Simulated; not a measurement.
# 2 structures of Sb3Au: ranking of polymorphs by energy, by script

A script is to give a ranking of polymorphs by energy; the system is 2 structures of Sb3Au.

Program: an electronic-structure code through its Python package. Level of theory: DFT PBEsol, plane waves, PAW. These are calculated values, not measurements.

### 1 Starting point

Sb3Au Im-3m: The structure is cubic, space group Im-3m (No. 229). Conventional cell: a = 6.080 Å, b = 6.080 Å, c = 6.080 Å, α = 90.00°, β = 90.00°, γ = 90.00°. Around Sb (site symmetry 4/mmm) lie 4 Sb at 3.04 Å and 2 Au at 3.04 Å. Au (site symmetry m-3m) is surrounded by 6 Sb at 3.04 Å.

Sb3Au P4/mmm: The structure is tetragonal, space group P4/mmm (No. 123). Conventional cell: a = 3.063 Å, b = 3.063 Å, c = 11.815 Å, α = 90.00°, β = 90.00°, γ = 90.00°. Around Sb (site symmetry 4mm) lie 1 Au at 2.73 Å and 4 Sb at 3.06 Å. Sb (site symmetry 4/mmm) is surrounded by 6 Sb at 3.06 to 3.18 Å. Au (site symmetry 4/mmm) has 2 Sb at 2.73 Å and 4 Au at 3.06 Å as nearest neighbours.

No structure file is read: the coordinates are typed or built in the script.

### 2 Script

polymorphs_sb3au.py reads:

```python
'''Which structure of Sb3Au is lowest in energy, after relaxing cells and atoms.'''

import warnings

import dft as az
import numpy as np
import pandas as pd
import spglib


def ground_state(name, crystal):
    calc = (
        crystal.calculation()
        .functional(az.Functional.PBESOL)
        .basis(450)
        .kpoints(spacing=0.27)
        .occupations('fermi_dirac', width=0.05)
        .stress()
        .band_table()
    )
    calc = calc.relax(force_tolerance=0.01, max_steps=40, cell=True)
    return calc.run(threads=1)


def space_group(outcome):
    sites = outcome.report['lattice']['sites']
    kinds = sorted({site['symbol'] for site in sites})
    cell = (outcome.lattice.cell_ang, [site['position_frac'] for site in sites], [kinds.index(site['symbol']) for site in sites])
    return spglib.get_spacegroup(cell, symprec=0.01)


def pressure_gpa(outcome):
    return float(np.trace(outcome.report['stress_gpa']) / 3)


def volume_per_atom(outcome):
    return abs(np.linalg.det(outcome.lattice.cell_ang)) / len(outcome.lattice.sites)

warnings.simplefilter('ignore', az.DeckWarning)

phases = {}
im_3m = (
    az.Lattice.bcc(6.08)
    .space_group(229)
    .atom('Sb', (0.5, 0.0, 0.0))
    .atom('Au', (0.0, 0.0, 0.0))
    .primitive()
)
phases['Im-3m'] = im_3m
p4_mmm = (
    az.Lattice.of((3.063195, 0.0, 0.0), (0.0, 3.063195, 0.0), (0.0, 0.0, 11.815135))
    .atom('Sb', (0.0, 0.0, 0.231221))
    .atom('Sb', (0.0, 0.0, 0.5))
    .atom('Sb', (0.0, 0.0, 0.768779))
    .atom('Au', (0.0, 0.0, 0.0))
)
phases['P4/mmm'] = p4_mmm

done = {}
for name, crystal in phases.items():
    try:
        done[name] = ground_state(name, crystal)
    except az.NonConvergedError as error:
        print(name, 'did not converge:', str(error)[:120])

energy = {name: o.report['energy_sigma0_ev'] / len(o.lattice.sites) for name, o in done.items()}
lowest = min(energy.values())
rows = [(name, len(o.lattice.sites), 1000 * (energy[name] - lowest), space_group(o), pressure_gpa(o), volume_per_atom(o)) for name, o in done.items()]
rows.sort(key=lambda row: row[2])
print(pd.DataFrame(rows, columns=['phase', 'atoms', 'dE (meV/atom)', 'space group', 'P (GPa)', 'V (A^3/atom)']).round(4).to_string(index=False))
print('order:', ' < '.join(row[0] for row in rows))
```

### 3 Launch

Command:

```bash
> python polymorphs_sb3au.py
```

Standard output:

```text
 phase  atoms  dE (meV/atom)  space group  P (GPa)  V (A^3/atom)
 Im-3m      4          0.000  Im-3m (229)  -0.0494       25.1644
P4/mmm      4         32.991 P4/mmm (123)  -0.0154       26.3006
order: Im-3m < P4/mmm
```

Run time: 69 s. Hardware: 1 thread of Arm Neoverse V2, shared host; peak memory 0.58 GiB.

### 4 What each run gave

The 2 runs, in the order started:

| run | space group at the end | energy from run 1 (meV/atom) | final volume (Å³/atom) | pressure (GPa) | SCF cycles in all | CPU time (s) |
| --- | --- | --- | --- | --- | --- | --- |
| 1 | Im-3m | 0.00 | 25.16 | -0.05 | 31 | 20 |
| 2 | P4/mmm | 32.99 | 26.30 | -0.02 | 47 | 48 |

Energies are extrapolated to zero smearing width, as in the script. 

### 5 The relaxation of run 1, step by step

Step by step:

```
step  energy from step 1 (eV/cell)  largest force component (eV/Å)  pressure (GPa)  volume (Å³)
   1                        0.0000                          0.0000           -6.57       112.38
   2                       -0.2337                          0.0000            3.43        96.73
   3                       -0.2703                          0.0000           -0.73       101.58
   4                       -0.2727                          0.0000           -0.03       100.66
   5                       -0.2707                          0.0000           -0.05       100.66
```

Step 1 is the start. The walk judges its steps with a correction for the finite basis (Pulay term) that this column leaves out, so accepted steps can climb here and lower ones be refused.

Lengths and angles in the start's conventional setting:

|  | before | after | change |
| --- | --- | --- | --- |
| a (Å) | 6.080 | 5.861 | -3.6 % |
| b (Å) | 6.080 | 5.861 | -3.6 % |
| c (Å) | 6.080 | 5.861 | -3.6 % |
| volume (Å³/atom) | 28.09 | 25.16 | -10.4 % |
| shortest distance (Å) | 3.040 | 2.930 | -3.6 % |
| space group (0.01 Å) | Im-3m | Im-3m | same |

Forces and stress were held to the start's 48 operations: a distortion of lower symmetry was not tested.

### 6 How the relaxation of run 2 went

Step by step:

| step | E - E(step 1) (eV/cell) | largest force component (eV/Å) | pressure (GPa) | volume (Å³) |
| --- | --- | --- | --- | --- |
| 1 | 0.0000 | 0.0943 | -3.37 | 110.86 |
| 2 | 0.0022 | 0.0974 | 4.31 | 99.77 |
| 3 | -0.0641 | 0.0051 | -0.38 | 105.74 |
| 4 | -0.0649 | 0.0033 | -0.01 | 105.22 |
| 5 | -0.0650 | 0.0003 | -0.01 | 105.20 |
| 6 | -0.0638 | 0.0000 | -0.02 | 105.20 |

Step 1 is the start. Step 2 was tried and not accepted. The walk judges its steps with a correction for the finite basis (Pulay term) that this column leaves out, so accepted steps can climb here and lower ones be refused.

|  | before | after | change |
| --- | --- | --- | --- |
| a (Å) | 3.063 | 3.015 | -1.6 % |
| b (Å) | 3.063 | 3.015 | -1.6 % |
| c (Å) | 11.815 | 11.574 | -2.0 % |
| volume (Å³/atom) | 27.72 | 26.30 | -5.1 % |
| shortest distance (Å) | 2.732 | 2.687 | -1.7 % |
| space group (0.01 Å) | P4/mmm | P4/mmm | same |

The run keeps the 16 symmetry operations of the start, so it could not have lowered the symmetry.

### 7 Outcome

| quantity | value |
| --- | --- |
| runs compared | 2 |
| lowest | run 1 (Im-3m) |
| next above it by | 33.0 meV/atom |
| moves of the relaxation of run 1 | 3 |
| energy gained in run 1 | 68.2 meV/atom |
| last largest force component of run 1 | 0.0000 eV/Å |
| relaxed conventional cell of run 1 | a = 5.861 Å, b = 5.861 Å, c = 5.861 Å, α = 90.00°, β = 90.00°, γ = 90.00° |
| space group at the end of run 1 | Im-3m |
| moves of the relaxation of run 2 | 3 |
| energy gained in run 2 | 16.2 meV/atom |
| last largest force component of run 2 | 0.0000 eV/Å |
| relaxed conventional cell of run 2 | a = 3.015 Å, b = 3.015 Å, c = 11.574 Å, α = 90.00°, β = 90.00°, γ = 90.00° |
| space group at the end of run 2 | P4/mmm |

In words: By space group at the end of each run: Im-3m (+0 meV an atom, 25.2 Å³) and P4/mmm (+33 meV an atom, 26.3 Å³). In run 1, over 3 moves the cell shrank by 10.4 % in volume, and the space group stayed Im-3m. In run 2, the volume shrank by 5.1 % over 3 moves, and the space group stayed P4/mmm. Caveats:
- For the metals among these phases the mesh is modest: their energies are good to some meV an atom at best.
- Spin-orbit coupling, which matters for elements this heavy, is left out.
- The cells come from databases of deposited and of computed structures, and not all need be stable phases.
- The ranking holds among these structures alone, at zero temperature; the ground state may be another structure. Differences under a few tens of meV an atom lie within the error of mesh and functional.
